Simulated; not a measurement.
# Au2S: one candidate structure, part 2 of 4

Where does Au2S go from the start given, rutile type (P4_2/mnm, No. 136)?

DFT PBE, scalar-relativistic, plane waves, PAW. The steps go on from the part before.

**3. Coarse relaxation (candidate A)**

The input, input.yaml:

```yaml
crystal:
  lattice:
    - [5.8749609235, 0.0, 0.0]
    - [0.0, 5.8749609235, 0.0]
    - [0.0, 0.0, 3.7840682135]
  atoms:
    - { symbol: S, position: [0.0, 0.0, 0.0] }
    - { symbol: S, position: [0.5, 0.5, 0.5] }
    - { symbol: Au, position: [0.306, 0.306, 0.0] }
    - { symbol: Au, position: [0.194, 0.806, 0.5] }
    - { symbol: Au, position: [0.694, 0.694, 0.0] }
    - { symbol: Au, position: [0.806, 0.194, 0.5] }
basis:
  ecutwfc: 420
kpoints:
  mp_grid: { grid: [4, 4, 4] }
hamiltonian:
  xc: pbe
scf:
  occupations: { method: gaussian, width: 0.1 }
  lower_state_search: "off"
output:
  forces: true
  stress: true
  eigenvalues: true
relax:
  adjacent_minimum: "off"
  f_tol: 0.04
  max_steps: 70
  cell: { stress_tol: 0.4 }
```

Run with:

```bash
> dft run input.yaml --threads 1 --pin off --max-ram 2560MiB --backend cpu --events-out ev --progress --plain --runs-dir out
```

Output:

```text
Warning: RAYON_NUM_THREADS=1 ignored (pool sized by the plan → 1); use --threads N
Engine: dft, aarch64-unknown-linux-gnu
Pseudopotentials: kind: paw
Pseudopotential: S, paw, valence charge 6, recommended cutoff 420 eV (normal), S.paw
Pseudopotential: Au, paw, valence charge 19, recommended cutoff 420 eV (normal), Au.paw
Functional definition: PBE
  parameter kappa = 0.804
  parameter beta = 0.06672455060314922
  exchange = pbe_x(kappa = kappa, mu = beta*pi^2/3)
  correlation = pbe_c(beta = beta)
Crystal: 6 atoms, lattice volume = 130.608 Å³
Basis set: ecut = 420 eV, 2553 PW (Γ), exchange–correlation on 80×80×54 points (8 copies of the dense FFT grid, shifted against one another)
Bands: 53, of which v1, the nominal top of the filled ones, is band 44 counted from 1 (43 counted from 0)
Symmetry: 16 space group operations
Space group: P42/mnm (ITA 136), of the structure as read, at distance tolerance 5.1e-5 Å
k-points: 18 of 64
Non-local potential: S, projectors of the file, l = 0: 2, l = 1: 2, l = 2: 2
Non-local potential: Au, projectors of the file, l = 0: 3, l = 1: 2, l = 2: 2, l = 3: 1
PAW form: soft (Blöchl's): semilocal exchange-correlation on the pseudo side does not see the compensation charge
PAW one-centre angular grid: S, 110 points (default); XC on 64 Gauss nodes
PAW one-centre angular grid: Au, 590 points (default); XC on 64 Gauss nodes
Initial density: superposition of atomic densities (neutral atoms: chi_scale 0, normalization atom), corrected by the library's trained network
Initial wavefunctions: pseudopotential atomic-orbital guess
Functional: x = pbe(κ = 0.804, μ = 0.2195149727645171), c = pbe(β = 0.06672455060314922)
SCF iter   1: F=—  HF=-54399.020862 eV  |F-HF|=—  |Δ(HF+E_count)|=         —  Δρ=3.15e-3  dr2=9.89e-3  ethr=1.77e-3  ⟨swp⟩=6.6  Hψ=3579  notcnv=0  defer=2
preconditioner: auto → LDOS  [metal: Δε(μ)=0.092 eV  Ē_g=8.513 eV  σ=0.100 eV  W_gap=0.47  n_scr=38 (ndim 8)  ℏωp=24.3 eV  f_vac=0.039  D(μ)=1.60/eV (n_scr^D=4)  β→1.0]
SCF iter   2: F=—  HF=-54399.024458 eV  |F-HF|=—  |Δ(HF+E_count)|=   3.60e-3  Δρ=2.06e-3  dr2=6.68e-3  ethr=1.12e-5  ⟨swp⟩=2.4  Hψ=1743  notcnv=0  defer=5
SCF iter   3: F=—  HF=-54399.022353 eV  |F-HF|=—  |Δ(HF+E_count)|=   2.10e-3  Δρ=5.62e-4  dr2=3.63e-4  ethr=7.59e-6  ⟨swp⟩=2.2  Hψ=1415  notcnv=0  defer=5
SCF iter   4: F=—  HF=-54399.022276 eV  |F-HF|=—  |Δ(HF+E_count)|=   7.72e-5  Δρ=1.27e-4  dr2=2.63e-5  ethr=4.12e-7  ⟨swp⟩=2.3  Hψ=1463  notcnv=0  defer=5
SCF iter   5: F=—  HF=-54399.022413 eV  |F-HF|=—  |Δ(HF+E_count)|=   1.36e-4  Δρ=4.45e-5  dr2=1.49e-6  ethr=2.99e-8  ⟨swp⟩=2.0  Hψ=1383  notcnv=0  defer=5
SCF iter   6: F=—  HF=-54399.022412 eV  |F-HF|=—  |Δ(HF+E_count)|=   1.54e-7  Δρ=1.05e-5  dr2=2.15e-7  ethr=1.70e-9  ⟨swp⟩=2.2  Hψ=1363  notcnv=0  defer=5
SCF iter   7: F=-54399.022412 eV  HF=-54399.022412 eV  |F-HF|=1.83e-9  |Δ(HF+E_count)|=   6.41e-8  Δρ=1.94e-6  dr2=4.49e-9  ethr=1.14e-10  ⟨swp⟩=8.7  Hψ=3933  notcnv=0
SCF 1 converged in 7 iterations: F = -54399.022412 eV  dr2 = 4.49e-9
relax step   1: F+E_penalty+E_count = -54399.02241236 eV  Δ(F+E_penalty+E_count) = +0.000e0 eV  max|allowed force component| = 5.382e-1 eV/Å  Δτ_max = 0.0000 Å  P = +1.921 GPa  Ω = 130.608 Å³  (7 SCF iters, dr2 threshold 1.00e-7 eV, accepted)
Crystal: 6 atoms, lattice volume = 132.676 Å³
Basis set: ecut = 420 eV, 2581 PW (Γ), exchange–correlation on 80×80×54 points (8 copies of the dense FFT grid, shifted against one another)
Initial density: handed on by an earlier stage of this run
Initial wavefunctions: those handed on with the density
iter 1 solved again at ethr=1.94e-5 eV; its pass at ethr=3.10e-3 eV (dr2=1.71e-2 eV) is discarded
SCF iter   1: F=—  HF=-54399.184665 eV  |F-HF|=—  |Δ(HF+E_count)|=         —  Δρ=5.65e-3  dr2=1.75e-2  ethr=1.94e-5  ⟨swp⟩=1.9  Hψ=4158  notcnv=0
preconditioner: auto → LDOS  [insulator: Δε(μ)=0.107 eV  Ē_g=8.422 eV  σ=0.100 eV  W_gap=0.55  n_scr=38 (ndim 8)  ℏωp=24.1 eV  f_vac=0.036  D(μ)=2.00/eV (n_scr^D=8)  ε∞_Penn≈9.2  β→1.0]
SCF iter   2: F=—  HF=-54399.182163 eV  |F-HF|=—  |Δ(HF+E_count)|=   2.50e-3  Δρ=1.87e-3  dr2=4.40e-3  ethr=1.94e-5  ⟨swp⟩=2.0  Hψ=1675  notcnv=0
SCF iter   3: F=—  HF=-54399.180820 eV  |F-HF|=—  |Δ(HF+E_count)|=   1.34e-3  Δρ=6.75e-4  dr2=6.72e-4  ethr=5.00e-6  ⟨swp⟩=2.4  Hψ=1597  notcnv=0
SCF iter   4: F=—  HF=-54399.180620 eV  |F-HF|=—  |Δ(HF+E_count)|=   2.01e-4  Δρ=1.08e-4  dr2=1.97e-5  ethr=7.64e-7  ⟨swp⟩=2.1  Hψ=1421  notcnv=0
SCF iter   5: F=—  HF=-54399.180669 eV  |F-HF|=—  |Δ(HF+E_count)|=   4.89e-5  Δρ=3.96e-5  dr2=1.94e-6  ethr=2.24e-8  ⟨swp⟩=2.0  Hψ=1443  notcnv=0
SCF iter   6: F=-54399.180668 eV  HF=-54399.180668 eV  |F-HF|=1.51e-7  |Δ(HF+E_count)|=   4.42e-7  Δρ=1.31e-5  dr2=2.15e-7  ethr=6.82e-10  ⟨swp⟩=5.8  Hψ=3765  notcnv=0
SCF 2 converged in 6 iterations: F = -54399.180668 eV  dr2 = 2.15e-7
relax step   2: F+E_penalty+E_count = -54399.18066799 eV  Δ(F+E_penalty+E_count) = -1.583e-1 eV  max|allowed force component| = 2.307e-1 eV/Å  Δτ_max = 0.0746 Å  P = -0.163 GPa  Ω = 132.676 Å³  energy of the carried Pulay correction = -4.553e-4 eV  (6 SCF iters, dr2 threshold 6.00e-7 eV, accepted)
Crystal: 6 atoms, lattice volume = 131.062 Å³
Basis set: ecut = 420 eV, 2569 PW (Γ), exchange–correlation on 80×80×54 points (8 copies of the dense FFT grid, shifted against one another)
iter 1 solved again at ethr=4.08e-5 eV; its pass at ethr=3.10e-3 eV (dr2=3.59e-2 eV) is discarded
SCF iter   1: F=—  HF=-54399.264039 eV  |F-HF|=—  |Δ(HF+E_count)|=         —  Δρ=8.93e-3  dr2=3.90e-2  ethr=4.08e-5  ⟨swp⟩=2.0  Hψ=4515  notcnv=0
preconditioner: auto → LDOS  [metal: Δε(μ)=0.023 eV  Ē_g=8.484 eV  σ=0.100 eV  W_gap=0.13  n_scr=38 (ndim 8)  ℏωp=24.3 eV  f_vac=0.034  D(μ)=3.63/eV (n_scr^D=22)  β→1.0]
SCF iter   2: F=—  HF=-54399.256804 eV  |F-HF|=—  |Δ(HF+E_count)|=   7.23e-3  Δρ=1.91e-3  dr2=4.04e-3  ethr=4.08e-5  ⟨swp⟩=2.4  Hψ=1667  notcnv=0
SCF iter   3: F=—  HF=-54399.255596 eV  |F-HF|=—  |Δ(HF+E_count)|=   1.21e-3  Δρ=5.63e-4  dr2=3.61e-4  ethr=4.59e-6  ⟨swp⟩=2.1  Hψ=1590  notcnv=0
SCF iter   4: F=—  HF=-54399.255642 eV  |F-HF|=—  |Δ(HF+E_count)|=   4.59e-5  Δρ=2.83e-4  dr2=1.28e-4  ethr=4.10e-7  ⟨swp⟩=2.0  Hψ=1543  notcnv=0
SCF iter   5: F=—  HF=-54399.255606 eV  |F-HF|=—  |Δ(HF+E_count)|=   3.59e-5  Δρ=6.53e-5  dr2=7.49e-6  ethr=1.46e-7  ⟨swp⟩=2.0  Hψ=1403  notcnv=0
SCF iter   6: F=-54399.255604 eV  HF=-54399.255605 eV  |F-HF|=1.49e-7  |Δ(HF+E_count)|=   1.78e-6  Δρ=1.56e-5  dr2=2.48e-7  ethr=6.82e-10  ⟨swp⟩=3.9  Hψ=3963  notcnv=0
SCF 3 converged in 6 iterations: F = -54399.255604 eV  dr2 = 2.48e-7
relax step   3: F+E_penalty+E_count = -54399.25560436 eV  Δ(F+E_penalty+E_count) = -7.494e-2 eV  max|allowed force component| = 4.457e-2 eV/Å  Δτ_max = 0.1119 Å  P = +0.198 GPa  Ω = 131.062 Å³  energy of the carried Pulay correction = -1.007e-4 eV  (6 SCF iters, dr2 threshold 6.00e-7 eV, accepted)
Crystal: 6 atoms, lattice volume = 131.498 Å³
Basis set: ecut = 420 eV, 2575 PW (Γ), exchange–correlation on 80×80×54 points (8 copies of the dense FFT grid, shifted against one another)
iter 1 solved again at ethr=2.02e-6 eV; its pass at ethr=3.10e-3 eV (dr2=1.78e-3 eV) is discarded
SCF iter   1: F=—  HF=-54399.263764 eV  |F-HF|=—  |Δ(HF+E_count)|=         —  Δρ=1.60e-3  dr2=1.79e-3  ethr=2.02e-6  ⟨swp⟩=1.4  Hψ=4731  notcnv=0
preconditioner: auto → LDOS  [metal: Δε(μ)=0.094 eV  Ē_g=8.486 eV  σ=0.100 eV  W_gap=0.42  n_scr=38 (ndim 8)  ℏωp=24.2 eV  f_vac=0.038  D(μ)=3.72/eV (n_scr^D=22)  β→1.0]
SCF iter   2: F=—  HF=-54399.263554 eV  |F-HF|=—  |Δ(HF+E_count)|=   2.10e-4  Δρ=4.45e-4  dr2=3.65e-4  ethr=2.02e-6  ⟨swp⟩=2.1  Hψ=1458  notcnv=0
SCF iter   3: F=—  HF=-54399.263483 eV  |F-HF|=—  |Δ(HF+E_count)|=   7.10e-5  Δρ=1.70e-4  dr2=4.37e-5  ethr=4.15e-7  ⟨swp⟩=2.0  Hψ=1457  notcnv=0
SCF iter   4: F=—  HF=-54399.263469 eV  |F-HF|=—  |Δ(HF+E_count)|=   1.33e-5  Δρ=5.25e-5  dr2=3.62e-6  ethr=4.97e-8  ⟨swp⟩=2.0  Hψ=1584  notcnv=0
SCF iter   5: F=—  HF=-54399.263469 eV  |F-HF|=—  |Δ(HF+E_count)|=   6.83e-7  Δρ=1.79e-5  dr2=6.33e-7  ethr=6.82e-10  ⟨swp⟩=5.8  Hψ=3739  notcnv=0
SCF iter   6: F=-54399.263468 eV  HF=-54399.263468 eV  |F-HF|=6.20e-8  |Δ(HF+E_count)|=   1.31e-7  Δρ=6.77e-6  dr2=7.17e-8  ethr=6.82e-10  ⟨swp⟩=4.0  Hψ=3045  notcnv=0
SCF 4 converged in 6 iterations: F = -54399.263468 eV  dr2 = 7.17e-8
relax step   4: F+E_penalty+E_count = -54399.26346844 eV  Δ(F+E_penalty+E_count) = -7.864e-3 eV  max|allowed force component| = 4.195e-2 eV/Å  Δτ_max = 0.0161 Å  P = -0.190 GPa  Ω = 131.498 Å³  energy of the carried Pulay correction = -1.968e-4 eV  (6 SCF iters, dr2 threshold 6.00e-7 eV, accepted)
Crystal: 6 atoms, lattice volume = 131.171 Å³
Basis set: ecut = 420 eV, 2559 PW (Γ), exchange–correlation on 80×80×54 points (8 copies of the dense FFT grid, shifted against one another)
iter 1 solved again at ethr=8.43e-7 eV; its pass at ethr=3.10e-3 eV (dr2=7.42e-4 eV) is discarded
SCF iter   1: F=—  HF=-54399.266747 eV  |F-HF|=—  |Δ(HF+E_count)|=         —  Δρ=6.78e-4  dr2=5.50e-4  ethr=8.43e-7  ⟨swp⟩=2.1  Hψ=4653  notcnv=0
preconditioner: auto → LDOS  [metal: Δε(μ)=0.034 eV  Ē_g=8.492 eV  σ=0.100 eV  W_gap=0.19  n_scr=38 (ndim 8)  ℏωp=24.3 eV  f_vac=0.040  D(μ)=3.87/eV (n_scr^D=38)  β→1.0]
SCF iter   2: F=—  HF=-54399.266689 eV  |F-HF|=—  |Δ(HF+E_count)|=   5.81e-5  Δρ=3.66e-4  dr2=1.77e-4  ethr=6.25e-7  ⟨swp⟩=2.2  Hψ=1624  notcnv=0
SCF iter   3: F=—  HF=-54399.266642 eV  |F-HF|=—  |Δ(HF+E_count)|=   4.68e-5  Δρ=1.12e-4  dr2=2.05e-5  ethr=2.01e-7  ⟨swp⟩=2.0  Hψ=1677  notcnv=0
SCF iter   4: F=—  HF=-54399.266637 eV  |F-HF|=—  |Δ(HF+E_count)|=   4.74e-6  Δρ=3.21e-5  dr2=1.54e-6  ethr=2.32e-8  ⟨swp⟩=2.0  Hψ=1358  notcnv=0
SCF iter   5: F=-54399.266637 eV  HF=-54399.266637 eV  |F-HF|=2.38e-7  |Δ(HF+E_count)|=   2.18e-7  Δρ=1.27e-5  dr2=2.79e-7  ethr=6.82e-10  ⟨swp⟩=5.3  Hψ=3526  notcnv=0
SCF 5 converged in 5 iterations: F = -54399.266637 eV  dr2 = 2.79e-7
relax step   5: F+E_penalty+E_count = -54399.26663667 eV  Δ(F+E_penalty+E_count) = -3.168e-3 eV  max|allowed force component| = 7.292e-3 eV/Å  Δτ_max = 0.0017 Å  P = -0.147 GPa  Ω = 131.171 Å³  energy of the carried Pulay correction = -1.248e-4 eV  (5 SCF iters, dr2 threshold 6.00e-7 eV, accepted)
Basis set: ecut = 420 eV, 2559 PW (Γ), exchange–correlation on 90×90×48 points (8 copies of the dense FFT grid, shifted against one another)
Initial wavefunctions: pseudopotential atomic-orbital guess (no wavefunctions were taken with the density)
iter 1 solved again at ethr=1.43e-7 eV; its pass at ethr=3.10e-3 eV (dr2=1.25e-4 eV) is discarded
SCF iter   1: F=—  HF=-54399.264272 eV  |F-HF|=—  |Δ(HF+E_count)|=         —  Δρ=3.99e-4  dr2=8.10e-6  ethr=1.43e-7  ⟨swp⟩=3.0  Hψ=5838  notcnv=0
preconditioner: auto → LDOS  [metal: Δε(μ)=0.036 eV  Ē_g=8.495 eV  σ=0.100 eV  W_gap=0.20  n_scr=38 (ndim 8)  ℏωp=24.3 eV  f_vac=0.040  D(μ)=3.87/eV (n_scr^D=38)  β→1.0]
SCF iter   2: F=—  HF=-54399.266916 eV  |F-HF|=—  |Δ(HF+E_count)|=   2.64e-3  Δρ=2.42e-5  dr2=5.90e-7  ethr=9.20e-9  ⟨swp⟩=2.0  Hψ=1422  notcnv=0
SCF iter   3: F=—  HF=-54399.266921 eV  |F-HF|=—  |Δ(HF+E_count)|=   5.44e-6  Δρ=8.16e-6  dr2=6.25e-8  ethr=6.70e-10  ⟨swp⟩=2.1  Hψ=1449  notcnv=0
SCF iter   4: F=—  HF=-54399.266921 eV  |F-HF|=—  |Δ(HF+E_count)|=   6.13e-8  Δρ=3.21e-6  dr2=1.69e-8  ethr=7.10e-11  ⟨swp⟩=2.0  Hψ=1678  notcnv=0
SCF iter   5: F=-54399.266921 eV  HF=-54399.266921 eV  |F-HF|=3.38e-9  |Δ(HF+E_count)|=   5.30e-9  Δρ=1.05e-6  dr2=1.38e-9  ethr=4.36e-12  ⟨swp⟩=4.3  Hψ=3731  notcnv=0
SCF 6 converged in 5 iterations: F = -54399.266921 eV  dr2 = 1.38e-9
relax step   6: F+E_penalty+E_count = -54399.26692129 eV  Δ(F+E_penalty+E_count) = -2.846e-4 eV  max|allowed force component| = 7.122e-3 eV/Å  Δτ_max = 0.0000 Å  P = -0.153 GPa  Ω = 131.171 Å³  stress off target by 2.31e-1 GPa  SCF on the basis re-selected at this cell (its energy is not comparable with the rows above)  (5 SCF iters)
basis re-selected at this cell: Δ(F+E_penalty+E_count) = -2.846e-4 eV, ΔP = -0.005 GPa vs the last step (what re-selecting the basis moved, of the pressure what is left beyond the Pulay correction that the steps carried, after the strain that the cell walked since its last selection, with what the two solves' SCF thresholds leave and, on support functions, any second-order correction that the steps lacked; it is no measure of the basis error at this ecutwfc). The dense FFT grid was sized anew with the basis: this SCF ran on 45×45×24 points, the steps before it on 40×40×27, so part of this shift can come from that change (see relax.cell in the input reference). This SCF's stress stands 2.31e-1 GPa from its target on what of the cell is left free (relax.cell.stress_tol is 4.00e-1 GPa) and its largest allowed force component is 7.12e-3 eV/Å (relax.f_tol is 4.00e-2 eV/Å): within both
SCF converged after 5 iterations
Free energy (F): -54399.266921 eV
Harris-Foulkes:  -54399.266921 eV  (|F-HF|=3.38e-9)
Internal energy: -54399.247554 eV  (E = F + TS)
E sigma→0 (E₀):  -54399.257237 eV
Entropy (-TS):   -0.019368 eV (-3.228 meV/atom)
Fermi energy:    11.783579 eV
--- Per-component energies (eV) ---
  E_band       = -1400.938878
  E_kinetic    = 2632.677914
  E_local      = -10035.949614  (includes V_loc(G=0)·N_el)
  E_nonlocal   = 358.051604
  E_hartree    = 4187.723770
  E_xc         = -1101.233899
  E_vxc        = -1268.797465  (∫ρ·V_xc dr)
  E_paw        = -40030.947549  (= ΣΔE_a)
  E_vpaw       = -1462.377456  (= ΣTr[D̂ρ^β])
  E_aug_tail   = 0.005732  (compensation charges beyond the density's cutoff)
  E_ewald      = -10409.575512
  E_smearing   = -0.019368  (= −TS)
  E_closure    = -0.000000  (closes the sum)
  Σ components = -54399.266921   (vs F -54399.266921, Δ=0.00e0)
--- Forces (eV/Å), atoms counted from 1 ---
  atom   1  S      0.00000000    -0.00000000    -0.00000000
  atom   2  S      0.00000000     0.00000000     0.00000000
  atom   3  Au     0.00712189     0.00712189     0.00000000
  atom   4  Au    -0.00712189     0.00712189     0.00000000
  atom   5  Au    -0.00712189    -0.00712189     0.00000000
  atom   6  Au     0.00712189    -0.00712189    -0.00000000
  max |Σ_I F_I| component: 1.04e-17 eV/Å
--- Stress (GPa, compression-positive) ---
       -0.113320      -0.000000       0.000000
       -0.000000      -0.113320       0.000000
        0.000000       0.000000      -0.231274
  P = ⅓ Tr σ = -0.1526 GPa (-1.526 kbar)
--- Band table (eV; the first three rows and the last of 18) ---
  k-point 0: bands = ["-93.0854", "-93.0852", "-93.0852", "-93.0850", "-44.7255", "-44.7163", "-44.7163", "-44.7110", "-44.5125", "-44.5091", "-44.5091", "-44.5061", "-44.4604", "-44.4540", "-44.4540", "-44.4483", "-2.8993", "-2.1021", "4.5911", "4.5911", "5.9522", "6.1448", "6.1448", "7.0977", "7.3175", "7.6522", "7.7698", "7.9361", "7.9361", "8.1366", "8.1935", "8.3141", "8.3670", "8.3670", "8.9627", "8.9845", "8.9845", "9.2311", "9.6126", "9.6126", "9.9909", "9.9909", "10.3156", "10.9870", "11.8155", "12.6784", "12.9773", "16.6604", "16.6604", "17.5758", "17.7300", "18.7300", "18.7300"]
  k-point 1: bands = ["-93.0853", "-93.0851", "-93.0851", "-93.0850", "-44.7230", "-44.7159", "-44.7159", "-44.7127", "-44.5160", "-44.5135", "-44.5135", "-44.5115", "-44.4583", "-44.4538", "-44.4538", "-44.4497", "-2.5711", "-1.9919", "5.0396", "5.0396", "5.3203", "6.0941", "6.0941", "6.2442", "7.6065", "7.6620", "7.6620", "7.7856", "8.0045", "8.2321", "8.4258", "8.5400", "8.5663", "8.5663", "8.6254", "8.6254", "8.7134", "8.9541", "9.5348", "9.8856", "9.8856", "10.5733", "10.7516", "10.7516", "12.7739", "13.3326", "13.4999", "15.3830", "15.3830", "17.2266", "17.2266", "18.1372", "19.6229"]
  k-point 2: bands = ["-93.0851", "-93.0851", "-93.0850", "-93.0850", "-44.7175", "-44.7175", "-44.7155", "-44.7155", "-44.5182", "-44.5182", "-44.5179", "-44.5179", "-44.4537", "-44.4537", "-44.4536", "-44.4536", "-2.0364", "-2.0364", "4.9957", "4.9957", "5.5526", "5.5526", "5.8775", "5.8775", "7.7198", "7.7198", "7.9179", "7.9179", "8.2793", "8.2793", "8.4597", "8.4597", "8.5127", "8.5127", "8.9250", "8.9250", "9.1817", "9.1817", "9.4037", "9.4037", "10.2720", "10.2720", "10.9824", "10.9824", "13.6259", "13.6259", "13.9640", "13.9640", "16.4208", "16.4208", "16.4903", "16.4903", "16.8451"]
  k-point 17: bands = ["-93.0851", "-93.0851", "-93.0850", "-93.0850", "-44.7177", "-44.7177", "-44.7155", "-44.7155", "-44.5183", "-44.5183", "-44.5180", "-44.5180", "-44.4535", "-44.4535", "-44.4534", "-44.4534", "-2.0404", "-2.0404", "5.1924", "5.1924", "5.4329", "5.4329", "5.7212", "5.7212", "7.6040", "7.6040", "7.8184", "7.8184", "8.1534", "8.1534", "8.6775", "8.6775", "8.9817", "8.9817", "9.0872", "9.0872", "9.1232", "9.1232", "9.5523", "9.5523", "10.1064", "10.1064", "10.5447", "10.5447", "13.2062", "13.2062", "14.8027", "14.8027", "15.6945", "15.6945", "15.8955", "15.8955", "18.8551"]
--- Relaxed structure (5 steps of the walk, 5 accepted, 1 SCFs on fresh bases) ---
  F+E_penalty+E_count = -54399.26692129 eV   max|allowed force component| = 7.122e-3 eV/Å   (the final SCF, on the basis selected at the relaxed cell)
  cell:  # Å, volume = 131.1714 Å³
    - [6.102021238988875, -2.787613167060217e-35, 5.5194740707792296e-33]
    - [-2.787613167060217e-35, 6.102021238988875, -3.34513580047226e-33]
    - [2.8144531974363004e-33, -2.154605318611522e-33, 3.522829613237171]
  atoms:
    - { symbol: S, position: [-2.891225023755035e-19, 1.2303085207468165e-19, -3.994040764395546e-35] }
    - { symbol: S, position: [0.5000000000000001, 0.5000000000000001, 0.5000000000000001] }
    - { symbol: Au, position: [0.2814105351035851, 0.2814105351035851, -9.25471805908229e-34] }
    - { symbol: Au, position: [0.21858946489641498, 0.7814105351035852, 0.5000000000000001] }
    - { symbol: Au, position: [0.7185894648964152, 0.7185894648964152, -8.491281790604235e-34] }
    - { symbol: Au, position: [0.7814105351035852, 0.21858946489641498, 0.5000000000000001] }
```

It took 35 s on 1 thread of Arm Neoverse V2, shared host; peak memory 0.42 GiB.

Relaxation path:

```
step  energy from step 1 (eV/cell)  largest force component (eV/Å)  pressure (GPa)  volume (Å³)
   1                        0.0000                          0.5382            1.92       130.61
   2                       -0.1583                          0.2307           -0.16       132.68
   3                       -0.2332                          0.0446            0.20       131.06
   4                       -0.2411                          0.0420           -0.19       131.50
   5                       -0.2442                          0.0073           -0.15       131.17
   6                       -0.2445                          0.0071           -0.15       131.17
```

Step 1 is the start. Step 6 repeats the geometry before it on a plane-wave basis chosen anew for that cell, so its energy need not be comparable with the rows above.

|  | before | after | change |
| --- | --- | --- | --- |
| a (Å) | 5.875 | 6.102 | +3.9 % |
| b (Å) | 5.875 | 6.102 | +3.9 % |
| c (Å) | 3.784 | 3.523 | -6.9 % |
| volume (Å³/atom) | 21.77 | 21.86 | +0.4 % |
| shortest distance (Å) | 2.486 | 2.428 | -2.3 % |
| space group (0.01 Å) | P4_2/mnm | P4_2/mnm | same |

Forces and stress were held to the start's 16 operations: a distortion of lower symmetry was not tested.

(Part 2 of 4 ends here.)
